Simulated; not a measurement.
**The gold atom (doublet): from Hartree-Fock to the top rungs, def2-TZVP**

Aim: climb from Hartree-Fock through coupled cluster and multireference methods for the gold atom (doublet) at one geometry and basis, and see what each rung misses.

Program: an electronic-structure code, Gaussian basis. Level of theory: def2-TZVP, core rule «outside noble gas», up to 4 orbitals frozen. These are calculated values, not measurements.

To be run: UHF; CCSD(T) on ROHF; CCSD(T) on UHF; CISD; CCSDT(Q) on ROHF; CCSDT(Q) on UHF; CASSCF and MRCISD+Q, 11 electrons in 6 orbitals; CASSCF and MRCISD+Q(relaxed), 11 electrons in 6 orbitals; CASSCF and NEVPT4(SD), 11 electrons in 6 orbitals; CASSCF and NEVPT2, 11 electrons in 6 orbitals.

## (1) The atom

A free atom, in its lowest state of this spin that the program finds. No spin-orbit coupling is included. Elements past krypton take def2 core potentials.

1 atom, charge 0, spin multiplicity 2.

In the tables R marks a restricted open-shell determinant and U an unrestricted one; 'valence' is the active space of 11 electrons in 6 orbitals; energies count from the table's Hartree-Fock row.

## (2) UHF

File in.yaml:

```yaml
crystal:
  periodic: [false, false, false]
  atoms:
    - {symbol: Au, position_ang: [0.000000, 0.000000, 0.000000]}
basis:
  gaussian: {orbitals: def2-TZVP}
magnetization: {spin_polarized: true, initial_magnetization: 1}
hamiltonian: {xc: hf}
output: {orbitals: {seedname: orbitals}}
```

Command:

```console
$ dft run in.yaml --threads 1 --pin off --events-out ev --progress --plain --max-ram 2393MiB
```

The program printed:

```text
Functional definition: HF
  name "HF"
  cite "Fock, Z. Phys. 61, 126 (1930) doi:10.1007/BF01340294"
  parent pbe
  exchange = exact_x
  correlation = 0
250 factors; integrals over basis functions are off by at most 1.4e-4 eV
mean field evaluation 1: about -3667.0229 eV, gradient 1.5e1 eV
mean field evaluation 2: about -3667.0235 eV, gradient 1.5e1 eV
mean field evaluation 4: about -3667.8025 eV, gradient 8.0e-1 eV
mean field evaluation 8: about -3667.8178 eV, gradient 6.2e-3 eV
mean field evaluation 16: about -3665.9726 eV, gradient 4.2e-1 eV
mean field -3667.81775276 eV, -134.7898162779 hartree, gradient 1.5e-5 eV, S^2 0.752753; 0 other end points of the search recorded, 0 dependent functions left out
reference -3667.81775276 eV, -134.7898162779 hartree; 10, 9 occupied and 30, 31 virtual orbitals, 250 factors
Total energy: -3667.81775276 eV, -134.7898162779 hartree
```

Wall time 0.18 s (1 thread of Intel Xeon 6975P-C, shared host).

From the report: ⟨S²⟩ of the determinant 0.753 (pure doublet: 0.75).

## (3) CCSD(T) on ROHF

File in.yaml:

```yaml
crystal:
  periodic: [false, false, false]
  atoms:
    - {symbol: Au, position_ang: [0.000000, 0.000000, 0.000000]}
basis:
  gaussian: {orbitals: def2-TZVP}
magnetization: {spin_polarized: false, initial_magnetization: 1}
correlation: {method: ccsd_t, electrons: outside_noble_gas}
```

The command is unchanged.

The program printed, cut to the lines that bear on the results:

```text
Functional definition: HF
  name "HF"
  cite "Fock, Z. Phys. 61, 126 (1930) doi:10.1007/BF01340294"
  parent pbe
[...]
250 factors; integrals over basis functions are off by at most 1.4e-4 eV
[...]
mean field -3667.79259978 eV, -134.7888919227 hartree, gradient 5.3e-7 eV, S^2 0.750000; 5 other end points of the search recorded, 0 dependent functions left out
determinant -3667.79259978 eV, -134.7888919227 hartree, with singles and doubles -3675.01220807 eV, -135.0542076337 hartree
determinant -3665.92195319 eV, -134.7201469287 hartree, with singles and doubles -3673.07487090 eV, -134.9830118062 hartree
determinant -3665.91873184 eV, -134.7200285462 hartree, with singles and doubles -3673.07496491 eV, -134.9830152608 hartree
4 core orbitals not correlated: weight in the atoms' cores, before any rotation towards them, 1.000 or more for the frozen orbitals, at most 0.000 for the correlated occupied ones
reference -3667.79259978 eV, -134.7888919227 hartree; 6, 5 occupied and 30, 31 virtual orbitals, 250 factors
second order -7.60198260 eV of doubles, -0.01083687 eV of singles
cycle   1  -7.20723554 eV  change   -9.6e-2 eV  update   2.0e-2
[...]
cycle   6  -7.22127643 eV  change    6.7e-6 eV  update   1.1e-5
perturbative correction -0.12460468 eV, -0.0045791376 hartree
Total energy: -3675.13848089 eV, -135.0588480743 hartree
```

Run time: 1.7 s. Hardware: 1 thread of Intel Xeon 6975P-C, shared host.

From the report: correlation -7.3459 eV; T1 0.015; largest double amplitude 0.02.

## (4) CCSD(T) on UHF

File in.yaml:

```yaml
crystal:
  periodic: [false, false, false]
  atoms:
    - {symbol: Au, position_ang: [0.000000, 0.000000, 0.000000]}
basis:
  gaussian: {orbitals: def2-TZVP}
magnetization: {spin_polarized: true, initial_magnetization: 1}
correlation: {method: ccsd_t, electrons: outside_noble_gas}
```

The command is unchanged.

The program printed, cut to the lines that bear on the results:

```text
Functional definition: HF
  name "HF"
  cite "Fock, Z. Phys. 61, 126 (1930) doi:10.1007/BF01340294"
  parent pbe
[...]
250 factors; integrals over basis functions are off by at most 1.4e-4 eV
[...]
mean field -3667.81775276 eV, -134.7898162779 hartree, gradient 4.5e-6 eV, S^2 0.752753; 4 other end points of the search recorded, 0 dependent functions left out
determinant -3667.81775276 eV, -134.7898162779 hartree, with singles and doubles -3675.01784784 eV, -135.0544148917 hartree
determinant -3665.98382456 eV, -134.7224206595 hartree, with singles and doubles -3673.11681852 eV, -134.9845533526 hartree
determinant -3665.98269879 eV, -134.7223792884 hartree, with singles and doubles -3673.11636236 eV, -134.9845365890 hartree
4 core orbitals not correlated: weight in the atoms' cores, before any rotation towards them, 1.000 or more for the frozen orbitals, at most 0.000 for the correlated occupied ones
reference -3667.81775276 eV, -134.7898162779 hartree; 6, 5 occupied and 30, 31 virtual orbitals, 250 factors
second order -7.59250465 eV of doubles, -0.00000000 eV of singles
cycle   1  -7.18780624 eV  change   -9.4e-2 eV  update   2.0e-2
[...]
cycle   6  -7.20116360 eV  change    2.7e-6 eV  update   1.0e-5
perturbative correction -0.12417931 eV, -0.0045635056 hartree
Total energy: -3675.14309568 eV, -135.0590176647 hartree
```

Wall time 1.7 s (1 thread of Intel Xeon 6975P-C, shared host).

From the report: ⟨S²⟩ of the determinant 0.753 (pure doublet: 0.75); correlation -7.3253 eV; T1 0.014; largest double amplitude 0.03.

## (5) CISD

File in.yaml:

```yaml
crystal:
  periodic: [false, false, false]
  atoms:
    - {symbol: Au, position_ang: [0.000000, 0.000000, 0.000000]}
basis:
  gaussian: {orbitals: def2-TZVP}
magnetization: {spin_polarized: false, initial_magnetization: 1}
correlation: {active_space: {ras: {orbitals: [5, 1, 30], electrons: 11, max_holes: 2, max_particles: 2}, fixed_orbitals: true}}
```

Launched as before.

The program printed:

```text
Functional definition: HF
  name "HF"
  cite "Fock, Z. Phys. 61, 126 (1930) doi:10.1007/BF01340294"
  parent pbe
  exchange = exact_x
  correlation = 0
250 factors; integrals over basis functions are off by at most 1.4e-4 eV
mean field evaluation 1: about -3667.1004 eV, gradient 2.1e1 eV
mean field evaluation 2: about -3667.1004 eV, gradient 2.1e1 eV
mean field evaluation 4: about -3667.7877 eV, gradient 3.4e-1 eV
mean field evaluation 8: about -3667.7926 eV, gradient 1.9e-3 eV
mean field evaluation 16: about -3665.9097 eV, gradient 1.4e0 eV
mean field evaluation 32: about -3667.7925 eV, gradient 2.4e-1 eV
mean field -3667.79259978 eV, -134.7888919227 hartree, gradient 5.3e-7 eV, S^2 0.750000; 3 other end points of the search recorded, 0 dependent functions left out
reference -3667.79259978 eV, -134.7888919227 hartree; 10, 9 occupied and 30, 31 virtual orbitals, 250 factors
state -3674.61168040 eV, -135.0394885133 hartree
Total energy: -3674.61168040 eV, -135.0394885133 hartree
```

It took 1.7 s on 1 thread of Intel Xeon 6975P-C, shared host.

From the report: 7,336 determinants.

## (6) CCSDT(Q) on ROHF

File in.yaml:

```yaml
crystal:
  periodic: [false, false, false]
  atoms:
    - {symbol: Au, position_ang: [0.000000, 0.000000, 0.000000]}
basis:
  gaussian: {orbitals: def2-TZVP}
magnetization: {spin_polarized: false, initial_magnetization: 1}
correlation: {method: ccsdt_q, electrons: outside_noble_gas}
```

Same command.

The program printed, cut to the lines that bear on the results:

```text
Functional definition: HF
  name "HF"
  cite "Fock, Z. Phys. 61, 126 (1930) doi:10.1007/BF01340294"
  parent pbe
[...]
363 factors; integrals over basis functions are off by at most 2.2e-8 eV
[...]
mean field -3667.79260073 eV, -134.7888919579 hartree, gradient 5.3e-7 eV, S^2 0.750000; 5 other end points of the search recorded, 0 dependent functions left out
determinant -3667.79260073 eV, -134.7888919579 hartree, with singles and doubles -3675.01221584 eV, -135.0542079194 hartree
determinant -3665.92195318 eV, -134.7201469281 hartree, with singles and doubles -3673.07486840 eV, -134.9830117140 hartree
determinant -3665.91873182 eV, -134.7200285453 hartree, with singles and doubles -3673.07496224 eV, -134.9830151626 hartree
4 core orbitals not correlated: weight in the atoms' cores, before any rotation towards them, 1.000 or more for the frozen orbitals, at most 0.000 for the correlated occupied ones
reference -3667.79260073 eV, -134.7888919579 hartree; 6, 5 occupied and 30, 31 virtual orbitals, 363 factors
second order -7.60201680 eV of doubles, -0.01083689 eV of singles
cycle   1  -7.07264903 eV  change    5.4e-1 eV  update   6.6e-2
[...]
cycle  12  -7.34778423 eV  change    5.3e-7 eV  update   3.8e-7
perturbative correction -0.00794475 eV, -0.0002919640 hartree
Total energy: -3675.14832972 eV, -135.0592100120 hartree
```

Run time: 14 s. Hardware: 1 thread of Intel Xeon 6975P-C, shared host; peak memory 0.3 GiB.

From the report: correlation -7.3557 eV; T1 0.014; largest double amplitude 0.02.

## (7) CCSDT(Q) on UHF

File in.yaml:

```yaml
crystal:
  periodic: [false, false, false]
  atoms:
    - {symbol: Au, position_ang: [0.000000, 0.000000, 0.000000]}
basis:
  gaussian: {orbitals: def2-TZVP}
magnetization: {spin_polarized: true, initial_magnetization: 1}
correlation: {method: ccsdt_q, electrons: outside_noble_gas}
```

Same command.

The program printed, cut to the lines that bear on the results:

```text
Functional definition: HF
  name "HF"
  cite "Fock, Z. Phys. 61, 126 (1930) doi:10.1007/BF01340294"
  parent pbe
[...]
363 factors; integrals over basis functions are off by at most 2.2e-8 eV
[...]
mean field -3667.81775377 eV, -134.7898163150 hartree, gradient 4.5e-6 eV, S^2 0.752753; 4 other end points of the search recorded, 0 dependent functions left out
determinant -3667.81775377 eV, -134.7898163150 hartree, with singles and doubles -3675.01785548 eV, -135.0544151723 hartree
determinant -3665.98382473 eV, -134.7224206657 hartree, with singles and doubles -3673.11681575 eV, -134.9845532508 hartree
determinant -3665.98269895 eV, -134.7223792943 hartree, with singles and doubles -3673.11635964 eV, -134.9845364893 hartree
4 core orbitals not correlated: weight in the atoms' cores, before any rotation towards them, 1.000 or more for the frozen orbitals, at most 0.000 for the correlated occupied ones
reference -3667.81775377 eV, -134.7898163150 hartree; 6, 5 occupied and 30, 31 virtual orbitals, 363 factors
second order -7.59253830 eV of doubles, -0.00000000 eV of singles
cycle   1  -7.05337081 eV  change    5.4e-1 eV  update   6.6e-2
[...]
cycle  12  -7.32741184 eV  change    4.7e-7 eV  update   4.2e-7
perturbative correction -0.00805887 eV, -0.0002961582 hartree
Total energy: -3675.15322448 eV, -135.0593898915 hartree
```

It took 11 s on 1 thread of Intel Xeon 6975P-C, shared host; peak memory 0.26 GiB.

From the report: ⟨S²⟩ of the determinant 0.753 (pure doublet: 0.75); correlation -7.3355 eV; T1 0.013; largest double amplitude 0.03.

## (8) CASSCF and MRCISD+Q, 11 electrons in 6 orbitals

File in.yaml:

```yaml
crystal:
  periodic: [false, false, false]
  atoms:
    - {symbol: Au, position_ang: [0.000000, 0.000000, 0.000000]}
basis:
  gaussian: {orbitals: def2-TZVP}
magnetization: {spin_polarized: false, initial_magnetization: 1}
correlation: {method: fic_mrcisd_q, electrons: outside_noble_gas, active_space: {window: {electrons: 11, orbitals: 6}, shells: [{species: Au, l: s, shell: 6}, {species: Au, l: d, shell: 5}]}}
```

The command is unchanged.

The program printed, cut to the lines that bear on the results:

```text
Functional definition: HF
  name "HF"
  cite "Fock, Z. Phys. 61, 126 (1930) doi:10.1007/BF01340294"
  parent pbe
[...]
363 factors; integrals over basis functions are off by at most 2.2e-8 eV
[...]
mean field -3667.79260073 eV, -134.7888919579 hartree, gradient 5.3e-7 eV, S^2 0.750000; 3 other end points of the search recorded, 0 dependent functions left out
reference -3667.79260073 eV, -134.7888919579 hartree; 10, 9 occupied and 30, 31 virtual orbitals, 363 factors
state -3667.79260073 eV, -134.7888919579 hartree
contracted CI cycle   1: correlation 0.00000000 eV, 0.0000000000 hartree, residual 2.87e1 eV
contracted CI cycle   2: correlation -6.70920656 eV, -0.2465587936 hartree, residual 2.48e0 eV
contracted CI cycle   3: correlation -6.80761936 eV, -0.2501753970 hartree, residual 5.72e-1 eV
contracted CI cycle   4: correlation -6.81254763 eV, -0.2503565076 hartree, residual 1.39e-1 eV
contracted CI cycle   5: correlation -6.81284752 eV, -0.2503675283 hartree, residual 3.92e-2 eV
contracted CI cycle   6: correlation -6.81286956 eV, -0.2503683385 hartree, residual 8.50e-3 eV
contracted CI cycle   7: correlation -6.81287064 eV, -0.2503683780 hartree, residual 1.77e-3 eV
contracted CI cycle   8: correlation -6.81287067 eV, -0.2503683792 hartree, residual 3.62e-4 eV
state -3667.79260073 eV, -134.7888919579 hartree; corrected -3675.05869049 eV, -135.0559158314 hartree
Total energy: -3675.05869049 eV, -135.0559158314 hartree
Checks for a lower state left out: starts, orbital_swaps
```

It took 0.78 s on 1 thread of Intel Xeon 6975P-C, shared host.

From the report: 3 determinants; active occupations 2.00, 2.00, 2.00, 2.00, 2.00, 1.00.

## (9) CASSCF and MRCISD+Q(relaxed), 11 electrons in 6 orbitals

File in.yaml:

```yaml
crystal:
  periodic: [false, false, false]
  atoms:
    - {symbol: Au, position_ang: [0.000000, 0.000000, 0.000000]}
basis:
  gaussian: {orbitals: def2-TZVP}
magnetization: {spin_polarized: false, initial_magnetization: 1}
correlation: {method: fic_mrcisd_q_relaxed, electrons: outside_noble_gas, active_space: {window: {electrons: 11, orbitals: 6}, shells: [{species: Au, l: s, shell: 6}, {species: Au, l: d, shell: 5}]}}
```

Launched as before.

The program printed, cut to the lines that bear on the results:

```text
Functional definition: HF
  name "HF"
  cite "Fock, Z. Phys. 61, 126 (1930) doi:10.1007/BF01340294"
  parent pbe
[...]
363 factors; integrals over basis functions are off by at most 2.2e-8 eV
[...]
mean field -3667.79260073 eV, -134.7888919579 hartree, gradient 5.3e-7 eV, S^2 0.750000; 3 other end points of the search recorded, 0 dependent functions left out
reference -3667.79260073 eV, -134.7888919579 hartree; 10, 9 occupied and 30, 31 virtual orbitals, 363 factors
state -3667.79260073 eV, -134.7888919579 hartree
contracted CI cycle   1: correlation 0.00000000 eV, 0.0000000000 hartree, residual 2.87e1 eV
contracted CI cycle   2: correlation -6.70920656 eV, -0.2465587936 hartree, residual 2.48e0 eV
contracted CI cycle   3: correlation -6.80761936 eV, -0.2501753970 hartree, residual 5.72e-1 eV
contracted CI cycle   4: correlation -6.81254763 eV, -0.2503565076 hartree, residual 1.39e-1 eV
contracted CI cycle   5: correlation -6.81284752 eV, -0.2503675283 hartree, residual 3.92e-2 eV
contracted CI cycle   6: correlation -6.81286956 eV, -0.2503683385 hartree, residual 8.50e-3 eV
contracted CI cycle   7: correlation -6.81287064 eV, -0.2503683780 hartree, residual 1.77e-3 eV
contracted CI cycle   8: correlation -6.81287067 eV, -0.2503683792 hartree, residual 3.62e-4 eV
state -3667.79260073 eV, -134.7888919579 hartree; corrected -3675.05869049 eV, -135.0559158314 hartree
Total energy: -3675.05869049 eV, -135.0559158314 hartree
Checks for a lower state left out: starts, orbital_swaps
```

It took 0.78 s on 1 thread of Intel Xeon 6975P-C, shared host.

From the report: 3 determinants; active occupations 2.00, 2.00, 2.00, 2.00, 2.00, 1.00.

## (10) CASSCF and NEVPT4(SD), 11 electrons in 6 orbitals

File in.yaml:

```yaml
crystal:
  periodic: [false, false, false]
  atoms:
    - {symbol: Au, position_ang: [0.000000, 0.000000, 0.000000]}
basis:
  gaussian: {orbitals: def2-TZVP}
magnetization: {spin_polarized: false, initial_magnetization: 1}
correlation: {method: fic_nevpt4_sd, electrons: outside_noble_gas, active_space: {window: {electrons: 11, orbitals: 6}, shells: [{species: Au, l: s, shell: 6}, {species: Au, l: d, shell: 5}]}}
```

Same command.

The program printed:

```text
Functional definition: HF
  name "HF"
  cite "Fock, Z. Phys. 61, 126 (1930) doi:10.1007/BF01340294"
  parent pbe
  exchange = exact_x
  correlation = 0
363 factors; integrals over basis functions are off by at most 2.2e-8 eV
mean field evaluation 1: about -3667.1004 eV, gradient 2.1e1 eV
mean field evaluation 2: about -3667.1004 eV, gradient 2.1e1 eV
mean field evaluation 4: about -3667.7877 eV, gradient 3.4e-1 eV
mean field evaluation 8: about -3667.7926 eV, gradient 1.9e-3 eV
mean field evaluation 16: about -3665.9097 eV, gradient 1.4e0 eV
mean field evaluation 32: about -3667.7925 eV, gradient 2.4e-1 eV
mean field -3667.79260073 eV, -134.7888919579 hartree, gradient 5.3e-7 eV, S^2 0.750000; 3 other end points of the search recorded, 0 dependent functions left out
reference -3667.79260073 eV, -134.7888919579 hartree; 10, 9 occupied and 30, 31 virtual orbitals, 363 factors
state -3667.79260073 eV, -134.7888919579 hartree
state -3667.79260073 eV, -134.7888919579 hartree; corrected -3675.02646999 eV, -135.0547317496 hartree
Total energy: -3675.02646999 eV, -135.0547317496 hartree
Checks for a lower state left out: starts, orbital_swaps
```

Wall time 0.66 s (1 thread of Intel Xeon 6975P-C, shared host).

From the report: 3 determinants; active occupations 2.00, 2.00, 2.00, 2.00, 2.00, 1.00.

## (11) CASSCF and NEVPT2, 11 electrons in 6 orbitals

File in.yaml:

```yaml
crystal:
  periodic: [false, false, false]
  atoms:
    - {symbol: Au, position_ang: [0.000000, 0.000000, 0.000000]}
basis:
  gaussian: {orbitals: def2-TZVP}
magnetization: {spin_polarized: false, initial_magnetization: 1}
correlation: {method: sc_nevpt2, electrons: outside_noble_gas, active_space: {window: {electrons: 11, orbitals: 6}, shells: [{species: Au, l: s, shell: 6}, {species: Au, l: d, shell: 5}]}}
```

The command is unchanged.

The program printed:

```text
Functional definition: HF
  name "HF"
  cite "Fock, Z. Phys. 61, 126 (1930) doi:10.1007/BF01340294"
  parent pbe
  exchange = exact_x
  correlation = 0
363 factors; integrals over basis functions are off by at most 2.2e-8 eV
mean field evaluation 1: about -3667.1004 eV, gradient 2.1e1 eV
mean field evaluation 2: about -3667.1004 eV, gradient 2.1e1 eV
mean field evaluation 4: about -3667.7877 eV, gradient 3.4e-1 eV
mean field evaluation 8: about -3667.7926 eV, gradient 1.9e-3 eV
mean field evaluation 16: about -3665.9097 eV, gradient 1.4e0 eV
mean field evaluation 32: about -3667.7925 eV, gradient 2.4e-1 eV
mean field -3667.79260073 eV, -134.7888919579 hartree, gradient 5.3e-7 eV, S^2 0.750000; 3 other end points of the search recorded, 0 dependent functions left out
reference -3667.79260073 eV, -134.7888919579 hartree; 10, 9 occupied and 30, 31 virtual orbitals, 363 factors
state -3667.79260073 eV, -134.7888919579 hartree
state -3667.79260073 eV, -134.7888919579 hartree; corrected -3674.41565777 eV, -135.0322848145 hartree
Total energy: -3674.41565777 eV, -135.0322848145 hartree
Checks for a lower state left out: starts, orbital_swaps
```

Wall time 0.42 s (1 thread of Intel Xeon 6975P-C, shared host).

From the report: 3 determinants; active occupations 2.00, 2.00, 2.00, 2.00, 2.00, 1.00.

## (12) Natural occupations

Natural occupations of the CASSCF valence state about the gap (report; correlated orbitals 1 to 6): 2.000, 2.000, 2.000, 2.000, 2.000, 1.000. The count of effectively unpaired electrons, Σ n²(2 − n)², is 1.00; a single determinant of this spin has 1.

## (13) Misses and costs

The yardstick is UCCSDT(Q), where the cluster series has nearly closed. Rows without a time come out of other runs: HF, MP2 and CCSD of CCSD(T), CCSDT of CCSDT(Q), CASSCF and MRCISD of the multireference runs.

Differences are taken before rounding.

```csv
method,energy from the lowest RHF (kJ/mol),from UCCSDT(Q) (kJ/mol),time
RHF,0.0,+710.2,
UHF,-2.4,+707.8,
RMP2,-734.5,-24.3,
UMP2,-735.0,-24.8,
CISD,-657.9,+52.3,1.7 s
RCCSD,-696.7,+13.4,
UCCSD,-697.2,+13.0,
RCCSD(T),-708.8,+1.4,1.7 s
UCCSD(T),-709.2,+1.0,1.7 s
RCCSDT,-709.0,+1.2,
UCCSDT,-709.4,+0.8,
RCCSDT(Q),-709.7,+0.5,14 s
UCCSDT(Q),-710.2,0,11 s
CASSCF valence,0.0,+710.2,
NEVPT2 valence,-639.0,+71.2,0.42 s
NEVPT4(SD) valence,-698.0,+12.2,0.66 s
MRCISD valence,-657.3,+52.9,
MRCISD+Q valence,-701.1,+9.1,0.78 s
MRCISD+Q(relaxed) valence,-701.1,+9.1,0.78 s
```


## (14) What came out

| quantity | value |
| --- | --- |
| UCCSDT(Q) below the RHF energy | -7.3606 eV |
| RMP2 from UCCSDT(Q) | -24.3 kJ/mol |
| UMP2 from UCCSDT(Q) | -24.8 kJ/mol |
| RCCSD from UCCSDT(Q) | +13.4 kJ/mol |
| RCCSD(T) from UCCSDT(Q) | +1.4 kJ/mol |
| UCCSD(T) from UCCSDT(Q) | +1.0 kJ/mol |
| RCCSDT(Q) from UCCSDT(Q) | +0.5 kJ/mol |
| NEVPT2 valence from UCCSDT(Q) | +71.2 kJ/mol |
| NEVPT4(SD) valence from UCCSDT(Q) | +12.2 kJ/mol |
| MRCISD+Q valence from UCCSDT(Q) | +9.1 kJ/mol |
| levels within 1 kcal/mol (43 meV) | RCCSD(T), UCCSD(T), RCCSDT, UCCSDT, RCCSDT(Q) |
| T1 diagnostic | 0.015 |
| effectively unpaired electrons | 1.00 |

RCCSD(T) misses by +1.4 kJ/mol, 0.2 % of the correlation energy. One determinant dominates. Of the multireference levels listed MRCISD+Q valence comes nearest in total energy (+9.1 kJ/mol), which doesn't show that its space is the better one. These misses are within one basis, not against nature; the frozen cores of restricted and unrestricted runs differ, which can shift their rows.

UCCSD(T) reaches 1.0 kJ/mol from the reference in 1.7 s, where UCCSDT(Q) took 11 s; the quickest level in the cost chart, NEVPT2 valence, takes 0.42 s and misses by 71.2 kJ/mol.
